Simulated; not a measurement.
# ZrOF2: further runs on a relaxed guess, part 2 of 4

Aim: for this structure of ZrOF2, get the carriers' masses and see how the gap depends on the level of theory.

DFT PBE, scalar-relativistic, plane waves, PAW.

## (4) The same geometry with r2SCAN

input.yaml reads:

```yaml
crystal:
  lattice:
    - [3.9106704806, 0.0, 0.0]
    - [0.0, 4.2311759952, 0.0]
    - [0.0, 0.0, 8.4493717304]
  atoms:
    - { symbol: Zr, position: [0.0, 0.4691213702, 0.4330892414] }
    - { symbol: Zr, position: [0.0, 0.5308786298, 0.9330892414] }
    - { symbol: O, position: [0.5, 0.4175778377, 0.4598132226] }
    - { symbol: O, position: [0.5, 0.5824221623, 0.9598132226] }
    - { symbol: F, position: [0.0, 0.0414391956, 0.9190988102] }
    - { symbol: F, position: [0.0, 0.9585608044, 0.4190988102] }
    - { symbol: F, position: [0.0, 0.5242620014, 0.6877426425] }
    - { symbol: F, position: [0.0, 0.4757379986, 0.1877426425] }
basis:
  ecutwfc: 500
kpoints:
  mp_grid: { grid: [6, 6, 4] }
  band_path:
    path:
      - [[0.0, 0.0, 0.0], [0.5, 0.0, 0.0], [0.5, 0.5, 0.0], [0.0, 0.5, 0.0], [0.0, 0.0, 0.0], [0.0, 0.0, 0.5], [0.5, 0.0, 0.5], [0.5, 0.5, 0.5], [0.0, 0.5, 0.5], [0.0, 0.0, 0.5]]
      - [[0.5, 0.0, 0.0], [0.5, 0.0, 0.5]]
      - [[0.0, 0.5, 0.0], [0.0, 0.5, 0.5]]
      - [[0.5, 0.5, 0.0], [0.5, 0.5, 0.5]]
    npoints: 14
hamiltonian:
  xc: r2scan
scf:
  occupations: { method: gaussian, width: 0.02 }
  n_extra_bands: 20
output:
  forces: true
  stress: true
  eigenvalues: true
  populations: true
  dos: { projected: true, de: 0.02, nscf_kmesh: { grid: [9, 9, 6] } }
  bader: true
  write_density: true
  write_potential: true
  elf: true
  volumetric_format: npy
```

The run is started by

```
$ dft run input.yaml --threads 1 --pin off --max-ram 2560MiB --backend cpu --events-out ev --progress --plain --runs-dir out
```

Output:

```text
Warning: RAYON_NUM_THREADS=1 ignored (pool sized by the plan → 1); use --threads N
scf.n_extra_bands = 20 over 32 filled bands (N_el = 64.0): the run solves 52 bands
Engine: dft, x86_64-unknown-linux-gnu
Pseudopotentials: kind: paw
Pseudopotential: Zr, paw, valence charge 12, recommended cutoff 500 eV (meta_gga), Zr.paw
Pseudopotential: O, paw, valence charge 6, recommended cutoff 500 eV (meta_gga), O.paw
Pseudopotential: F, paw, valence charge 7, recommended cutoff 500 eV (meta_gga), F.paw
Functional definition: r2SCAN
  parameter k0 = 0.174
  parameter k1 = 0.065
  parameter a1 = 4.9479
  exchange = r2scan_x(k0 = k0, k1 = k1, a1 = a1)
  correlation = r2scan_c
Crystal: 8 atoms, lattice volume = 139.810 Å³
Basis set: ecut = 500 eV, 3547 PW (Γ), exchange–correlation on 120×128×256 points (64 copies of the dense FFT grid, shifted against one another)
Bands: 52, of which v1, the nominal top of the filled ones, is band 32 counted from 1 (31 counted from 0)
Symmetry: 4 space group operations
Space group: Pmc21 (ITA 26), of the structure as read, at distance tolerance 5.2e-5 Å
k-points: 48 of 144 (time reversal used)
Non-local potential: Zr, projectors of the file, l = 0: 3, l = 1: 2, l = 2: 2, l = 3: 2
Non-local potential: O, projectors of the file, l = 0: 2, l = 1: 2, l = 2: 1
Non-local potential: F, projectors of the file, l = 0: 2, l = 1: 2, l = 2: 1
PAW form: soft (Blöchl's): semilocal exchange-correlation on the pseudo side does not see the compensation charge
PAW frozen core: Zr, regenerated for the run's functional (the file was generated under x = pbe(κ = 0.804, μ = 0.2195149727645171), c = pbe(β = 0.06672455060314922))
PAW frozen core: O, regenerated for the run's functional (the file was generated under x = pbe(κ = 0.804, μ = 0.2195149727645171), c = pbe(β = 0.06672455060314922))
PAW frozen core: F, regenerated for the run's functional (the file was generated under x = pbe(κ = 0.804, μ = 0.2195149727645171), c = pbe(β = 0.06672455060314922))
PAW one-centre angular grid: Zr, 590 points (default); XC on 160 Gauss nodes
PAW one-centre angular grid: O, 302 points (default); XC on 160 Gauss nodes
PAW one-centre angular grid: F, 302 points (default); XC on 160 Gauss nodes
Initial density: superposition of atomic densities (neutral atoms: chi_scale 0, normalization atom), corrected by the library's trained network
Initial wavefunctions: pseudopotential atomic-orbital guess
Functional: x = r2scan, c = r2scan; τ floored in thin density (d = 2e-4 eV/Å³)
SCF iter   1: F=—  HF=-12779.684049 eV  |F-HF|=—  |Δ(HF+E_count)|=         —  Δρ=1.36e-2  dr2=3.20e-1  dr2_τ=3.59e-1  ethr=1.77e-3  ⟨swp⟩=6.0  Hψ=10079  notcnv=0  defer=61
preconditioner: auto → Resta (q_TF=auto, 2.395 Å⁻¹)  ε∞=2.3  [insulator: Δε(μ)=4.768 eV  Ē_g=21.509 eV  σ=0.020 eV  W_gap=1.00  n_scr=38 (ndim 8)  ℏωp=24.3 eV  f_vac=0.270  D(μ)=0.00/eV (n_scr^D=0)  ε∞_Penn≈2.3]
SCF iter   2: F=—  HF=-12779.718487 eV  |F-HF|=—  |Δ(HF+E_count)|=   3.44e-2  Δρ=7.35e-3  dr2=3.08e-2  dr2_τ=1.68e-2  ethr=5.00e-4  ⟨swp⟩=2.0  Hψ=4197  notcnv=0  defer=603
SCF iter   3: F=—  HF=-12779.714184 eV  |F-HF|=—  |Δ(HF+E_count)|=   4.30e-3  Δρ=2.65e-3  dr2=6.35e-3  dr2_τ=9.08e-4  ethr=4.81e-5  ⟨swp⟩=2.0  Hψ=3729  notcnv=0  defer=603
SCF iter   4: F=—  HF=-12779.713730 eV  |F-HF|=—  |Δ(HF+E_count)|=   4.54e-4  Δρ=1.29e-3  dr2=1.56e-3  dr2_τ=2.04e-4  ethr=9.92e-6  ⟨swp⟩=2.8  Hψ=3748  notcnv=0  defer=603
SCF iter   5: F=—  HF=-12779.713514 eV  |F-HF|=—  |Δ(HF+E_count)|=   2.16e-4  Δρ=2.75e-4  dr2=5.22e-5  dr2_τ=9.84e-6  ethr=2.44e-6  ⟨swp⟩=2.0  Hψ=2936  notcnv=0  defer=603
SCF iter   6: F=—  HF=-12779.713547 eV  |F-HF|=—  |Δ(HF+E_count)|=   3.31e-5  Δρ=5.57e-5  dr2=4.43e-6  dr2_τ=4.87e-7  ethr=8.16e-8  ⟨swp⟩=2.0  Hψ=3396  notcnv=0  defer=603
SCF iter   7: F=—  HF=-12779.713548 eV  |F-HF|=—  |Δ(HF+E_count)|=   1.18e-6  Δρ=1.07e-5  dr2=1.84e-7  dr2_τ=3.15e-8  ethr=6.93e-9  ⟨swp⟩=2.1  Hψ=3095  notcnv=0  defer=603
SCF iter   8: F=-12779.713548 eV  HF=-12779.713548 eV  |F-HF|=1.01e-9  |Δ(HF+E_count)|=   4.92e-8  Δρ=2.74e-6  dr2=1.02e-8  dr2_τ=4.46e-10  ethr=1.56e-10  ⟨swp⟩=14.1  Hψ=17184  notcnv=0
SCF 1 converged in 8 iterations: F = -12779.713548 eV  dr2 = 1.02e-8
NSCF: frozen V_eff on 172 k-points
NSCF: frozen V_eff on 100 k-points
SCF converged after 8 iterations
Free energy (F): -12779.713548 eV
Harris-Foulkes:  -12779.713548 eV  (|F-HF|=1.01e-9)
Internal energy: -12779.713548 eV  (E = F + TS)
E sigma→0 (E₀):  -12779.713548 eV
Fermi energy:    4.550447 eV
--- Per-component energies (eV) ---
  E_band       = -725.032482
  E_kinetic    = 1847.280113
  E_local      = -6078.347674  (includes V_loc(G=0)·N_el)
  E_nonlocal   = 534.835788
  E_hartree    = 2252.848438
  E_xc         = -775.699229
  E_vxc        = -1100.085661  (∫ρ·V_xc dr)
  E_paw        = -7070.546118  (= ΣΔE_a)
  E_vpaw       = -508.207216  (= ΣTr[D̂ρ^β])
  E_aug_tail   = 0.006358  (compensation charges beyond the density's cutoff)
  E_vtau       = 73.786348  (kinetic-family band-sum trace: ∫τ·v_τ [+ j·A + Jᵃ·Aᵃ] dr)
  E_ewald      = -3489.572293
  E_core_change = -0.518931  (= ΣΔE_core)
  E_smearing   = -0.000000  (= −TS)
  E_closure    = -0.000000  (closes the sum)
  Σ components = -12779.713548   (vs F -12779.713548, Δ=0.00e0)
--- Forces (eV/Å), atoms counted from 1 ---
  atom   1  Zr     0.00000000    -0.02481502     0.03338320
  atom   2  Zr     0.00000000     0.02481502     0.03338320
  atom   3  O      0.00000000     0.04394074    -0.04386313
  atom   4  O      0.00000000    -0.04394074    -0.04386313
  atom   5  F      0.00000000     0.00525364     0.00850348
  atom   6  F      0.00000000    -0.00525364     0.00850348
  atom   7  F      0.00000000    -0.00871346     0.00207162
  atom   8  F      0.00000000     0.00871346     0.00207162
  max |Σ_I F_I| component: 1.90e-4 eV/Å
--- Stress (GPa, compression-positive) ---
       -2.297157       0.000000      -0.000000
        0.000000      -2.303682      -0.000000
       -0.000000      -0.000000      -2.310338
  P = ⅓ Tr σ = -2.3037 GPa (-23.037 kbar)
--- Band table (eV; the first three rows and the last of 48) ---
  k-point 0: bands = ["-46.7746", "-46.7702", "-24.9417", "-24.2575", "-24.2368", "-24.2193", "-23.9969", "-23.9923", "-21.3071", "-21.2894", "-21.2792", "-20.1221", "-14.1732", "-14.1639", "-3.5274", "-1.8575", "-1.7624", "-1.7118", "-1.3749", "-1.3563", "-1.3024", "-1.1473", "-1.0206", "-0.9853", "-0.9846", "-0.8460", "1.8374", "2.0348", "2.0621", "2.1801", "2.2371", "2.3238", "6.7458", "6.9390", "7.2751", "7.6672", "8.0397", "8.2083", "8.4883", "8.9361", "9.4330", "10.9595", "11.2129", "12.2398", "12.4427", "16.0025", "16.4316", "16.9640", "17.8781", "18.0012", "18.2994", "18.4162"]
  k-point 1: bands = ["-46.7739", "-46.7708", "-24.8594", "-24.3760", "-24.2361", "-24.2310", "-23.9962", "-23.9930", "-21.2929", "-21.2899", "-21.0976", "-20.2778", "-14.1718", "-14.1652", "-3.2808", "-2.0382", "-1.7694", "-1.7652", "-1.3708", "-1.3174", "-1.2972", "-1.1663", "-1.0535", "-1.0355", "-0.9765", "-0.8823", "1.8698", "2.0110", "2.0828", "2.1658", "2.2444", "2.3034", "6.8813", "7.0066", "7.2439", "7.5354", "8.0828", "8.4001", "8.4311", "9.1860", "9.2765", "10.5325", "11.3065", "12.0344", "13.0186", "15.2459", "16.6513", "16.9681", "17.8723", "17.9994", "18.3636", "18.3897"]
  k-point 2: bands = ["-46.7724", "-46.7724", "-24.6392", "-24.6392", "-24.2341", "-24.2341", "-23.9946", "-23.9946", "-21.2911", "-21.2911", "-20.6697", "-20.6697", "-14.1685", "-14.1685", "-2.6642", "-2.6642", "-1.7722", "-1.7722", "-1.3193", "-1.3193", "-1.2313", "-1.2313", "-1.0827", "-1.0827", "-0.9441", "-0.9441", "1.9446", "1.9446", "2.1275", "2.1275", "2.2676", "2.2676", "7.1442", "7.1442", "7.2092", "7.2092", "8.2182", "8.2182", "8.8764", "8.8764", "9.8303", "9.8303", "11.6065", "11.6065", "14.0956", "14.0956", "16.8912", "16.8912", "17.7603", "17.7603", "18.5777", "18.5777"]
  k-point 47: bands = ["-46.7602", "-46.7602", "-24.9230", "-24.9230", "-24.6153", "-24.6153", "-24.4079", "-24.4079", "-20.6635", "-20.6635", "-20.1101", "-20.1101", "-12.5436", "-12.5436", "-3.4989", "-3.4989", "-2.6244", "-2.6244", "-2.0770", "-2.0770", "-1.9055", "-1.9055", "-1.5202", "-1.5202", "-1.0018", "-1.0018", "-0.6791", "-0.6791", "1.6156", "1.6156", "1.9118", "1.9118", "8.0035", "8.0035", "9.4116", "9.4116", "9.9536", "9.9536", "11.1467", "11.1467", "12.6121", "12.6121", "13.1184", "13.1184", "14.2368", "14.2368", "14.4334", "14.4334", "16.7640", "16.7640", "16.9194", "16.9194"]
--- Löwdin populations: 8 sites ---
  site symbol       q [e]
     0     Zr     10.2314
     1     Zr     10.2314
     2      O      6.7103
     3      O      6.7103
     4      F      7.4701
     5      F      7.4701
     6      F      7.4699
     7      F      7.4699
  spilling = 0.003696 (of n_electrons = 64.000000)
--- Bader charges: 8 sites ---
  site symbol  charge [e]  shift [e]
     0     Zr      2.8015     0.0017
     1     Zr      2.8015     0.0017
     2      O     -1.2562     0.0015
     3      O     -1.2562     0.0015
     4      F     -0.7727     0.0001
     5      F     -0.7727     0.0001
     6      F     -0.7725     0.0001
     7      F     -0.7725     0.0001
  estimated error of the sums over rays = 2.2e-4 e
```

Run time: 2.7 min. Hardware: 1 thread of AMD EPYC 9R45 (Zen 5), shared host; peak memory 1.2 GiB.

By site:

```
atom  Löwdin electrons  Bader charge (e)  Bader volume (Å³)
 Zr1             10.23             +2.80               10.6
 Zr2             10.23             +2.80               10.6
  O3              6.71             -1.26               19.4
  O4              6.71             -1.26               19.4
  F5              7.47             -0.77               16.7
  F6              7.47             -0.77               16.7
  F7              7.47             -0.77               16.7
  F8              7.47             -0.77               16.7
```

The Löwdin counts miss 0.24 of the 64 electrons, which the atomic orbitals do not span, so they are no charges.

bands.tsv at the labelled points (eV, zero at the valence-band top; the bands nearest the gap):

| point | band 29 | band 30 | band 31 | band 32 | band 33 | band 34 | band 35 | band 36 |
| --- | --- | --- | --- | --- | --- | --- | --- | --- |
| Γ | -0.36 | -0.24 | -0.18 | -0.10 | 4.32 | 4.52 | 4.85 | 5.25 |
| X | -1.29 | -1.22 | -1.11 | -0.52 | 4.31 | 5.25 | 6.53 | 6.58 |
| S | -1.21 | -0.52 | -0.50 | -0.50 | 5.19 | 6.00 | 6.75 | 7.21 |
| Y | -0.36 | -0.23 | -0.18 | -0.11 | 4.87 | 5.17 | 5.51 | 5.91 |
| Γ | -0.36 | -0.24 | -0.18 | -0.10 | 4.32 | 4.52 | 4.85 | 5.25 |
| Z | -0.29 | -0.29 | -0.15 | -0.15 | 4.72 | 4.72 | 4.79 | 4.79 |
| U | -1.21 | -1.21 | -0.81 | -0.81 | 4.78 | 4.78 | 6.71 | 6.71 |
| R | -0.81 | -0.81 | -0.51 | -0.51 | 5.58 | 5.58 | 6.99 | 6.99 |
| T | -0.28 | -0.28 | -0.17 | -0.17 | 5.21 | 5.21 | 5.55 | 5.55 |
| Z | -0.29 | -0.29 | -0.15 | -0.15 | 4.72 | 4.72 | 4.79 | 4.79 |
| X | -1.29 | -1.22 | -1.11 | -0.52 | 4.31 | 5.25 | 6.53 | 6.58 |
| U | -1.21 | -1.21 | -0.81 | -0.81 | 4.78 | 4.78 | 6.71 | 6.71 |
| Y | -0.36 | -0.23 | -0.18 | -0.11 | 4.87 | 5.17 | 5.51 | 5.91 |
| T | -0.28 | -0.28 | -0.17 | -0.17 | 5.21 | 5.21 | 5.55 | 5.55 |
| S | -1.21 | -0.52 | -0.50 | -0.50 | 5.19 | 6.00 | 6.75 | 7.21 |
| R | -0.81 | -0.81 | -0.51 | -0.51 | 5.58 | 5.58 | 6.99 | 6.99 |

Highest filled and lowest empty level along the path:

```
distance (1/Å)  highest filled (eV)  lowest empty (eV)
          0.00                -0.10               4.32
          0.23                 0.00               4.31
          0.46                -0.40               4.29
          0.69                -0.51               4.30
          0.91                -0.52               4.35
          1.12                -0.51               4.62
          1.33                -0.50               5.01
          1.55                -0.50               5.19
          1.78                -0.44               5.17
          2.00                -0.21               5.16
          2.23                -0.04               4.95
          2.46                -0.12               4.86
          2.67                -0.16               4.76
          2.88                -0.12               4.46
          3.09                -0.10               4.32
          3.20                -0.10               4.37
          3.30                -0.12               4.50
          3.41                -0.14               4.68
          3.58                -0.07               4.78
          3.81                -0.22               4.75
          4.04                -0.66               4.76
          4.27                -0.81               4.78
          4.48                -0.80               4.91
          4.69                -0.70               5.25
          4.90                -0.53               5.54
          5.12                -0.50               5.57
          5.35                -0.37               5.52
          5.58                -0.11               5.48
          5.81                -0.17               5.21
          6.02                -0.19               5.14
          6.24                -0.22               4.94
          6.45                -0.16               4.75
          6.58                -0.52               4.31
          6.69                -0.56               4.38
          6.79                -0.65               4.53
          6.90                -0.77               4.73
          6.98                -0.11               4.88
          7.09                -0.12               4.95
          7.19                -0.14               5.07
          7.30                -0.17               5.21
          7.38                -0.50               5.21
          7.48                -0.50               5.30
          7.59                -0.51               5.45
```

States per cell in windows of 1 eV, from dos.tsv and pdos.tsv (zero at the valence-band top):

```
from  to  total  Zr 4d  O 2p   F 2p
  -6  -5   4.15   0.56  0.01   3.40
  -5  -4   8.16   0.75  0.21   7.02
  -4  -3  12.18   0.64  0.84  10.56
  -3  -2   1.45   0.19  0.72   0.46
  -2  -1   1.68   0.31  1.19   0.12
  -1   0   8.28   0.75  6.75   0.57
   0   1   0.00   0.00  0.00   0.00
   1   2   0.00   0.00  0.00   0.00
   2   3   0.00   0.00  0.00   0.00
   3   4   0.00   0.00  0.00   0.00
   4   5   1.88   1.75  0.02   0.08
   5   6   5.35   4.47  0.24   0.39
   6   7   4.69   3.17  0.62   0.18
   7   8   3.63   2.16  0.31   0.18
   8   9   2.41   0.97  0.04   0.19
   9  10   3.70   1.42  0.16   0.21
```

Below -6 eV lie 28 or so more states.

Density in a lattice plane of the grid's cell (edges 4.23 and 8.45 Å, at 0.000 of the third edge), which holds Zr and F.

Ten even steps from ' ' (0.01 e/Å³) to '@' (12.41 e/Å³):
```
****..    ::::--::    ..
%%##::    ::----::    ::
....        ....        
                        
          ..::::        
          --@@##..      
          ::**==..      
                        
                        
..      ..::::..      ..
**..    ::--::::    ..**
%%::    ::----::    ::##
..        ....        ..
                        
          ::::..        
        ..##@@--        
        ..==**::        
                        
                        
          ..::::..      
```
Columns run along the first of these edges and rows up along the second, over one cell in 12 and 20 even steps from the bottom left corner. Atoms in the plane (fractional): Zr at (0.47, 0.43), Zr at (0.53, 0.93), F at (0.04, 0.92), F at (0.96, 0.42), F at (0.52, 0.69), F at (0.48, 0.19).

ELF in the same plane.

Values, 12 rows by 6 columns:
```
0.56 0.78 0.50 0.20 0.82 0.37
0.77 0.61 0.07 0.53 0.26 0.19
0.08 0.02 0.52 0.78 0.70 0.04
0.00 0.05 0.72 0.57 0.80 0.18
0.13 0.01 0.10 0.35 0.26 0.02
0.78 0.18 0.75 0.82 0.29 0.63
0.54 0.37 0.82 0.17 0.50 0.78
0.77 0.19 0.26 0.49 0.07 0.61
0.07 0.04 0.71 0.79 0.52 0.02
0.00 0.18 0.80 0.57 0.72 0.05
0.14 0.02 0.28 0.38 0.12 0.01
0.80 0.65 0.30 0.85 0.78 0.18
```
Columns run along the first of these edges and rows up along the second, over one cell in 6 and 12 even steps from the bottom left corner. Atoms in the plane (fractional): Zr at (0.47, 0.43), Zr at (0.53, 0.93), F at (0.04, 0.92), F at (0.96, 0.42), F at (0.52, 0.69), F at (0.48, 0.19).

Both are smooth fields of the valence electrons: close to the nuclei they are not physical.

The highest ELF values outside the cores: 0.84 beside O, off the lines to its neighbours, 0.6 Å from O; 0.83 in the shell around O, 0.6 Å from O; 0.82 in the shell around F, 0.6 Å from F.

## (5) Seeking the band edges over the whole zone (r2SCAN)

input.yaml reads:

```yaml
crystal:
  lattice:
    - [3.9106704806, 0.0, 0.0]
    - [0.0, 4.2311759952, 0.0]
    - [0.0, 0.0, 8.4493717304]
  atoms:
    - { symbol: Zr, position: [0.0, 0.4691213702, 0.4330892414] }
    - { symbol: Zr, position: [0.0, 0.5308786298, 0.9330892414] }
    - { symbol: O, position: [0.5, 0.4175778377, 0.4598132226] }
    - { symbol: O, position: [0.5, 0.5824221623, 0.9598132226] }
    - { symbol: F, position: [0.0, 0.0414391956, 0.9190988102] }
    - { symbol: F, position: [0.0, 0.9585608044, 0.4190988102] }
    - { symbol: F, position: [0.0, 0.5242620014, 0.6877426425] }
    - { symbol: F, position: [0.0, 0.4757379986, 0.1877426425] }
basis:
  ecutwfc: 500
kpoints:
  mp_grid: { grid: [6, 6, 4] }
  band_path: { path: [VBM, CBM], npoints: 2 }
hamiltonian:
  xc: r2scan
scf:
  occupations: { method: gaussian, width: 0.02 }
output:
  forces: false
  stress: false
  eigenvalues: true
checkpoint:
  read: start.run
  write: ck
  compress: false
  write_wavefunctions: false
  write_every: 100000
```

The run is started by

```
$ dft run input.yaml --threads 1 --pin off --max-ram 2560MiB --backend cpu --events-out ev --progress --plain --runs-dir out
```

Output, shortened:

```text
[...]
SCF converged after 2 iterations
Free energy (F): -12779.713548 eV
[...]
E sigma→0 (E₀):  -12779.713548 eV
Fermi energy:    4.550433 eV
[...]
--- Band table (eV; the first three rows and the last of 48) ---
[...]
```

Run time: 75 s. Hardware: 1 thread of AMD EPYC 9R45 (Zen 5), shared host; peak memory 0.7 GiB.

[end of part 2 of 4]
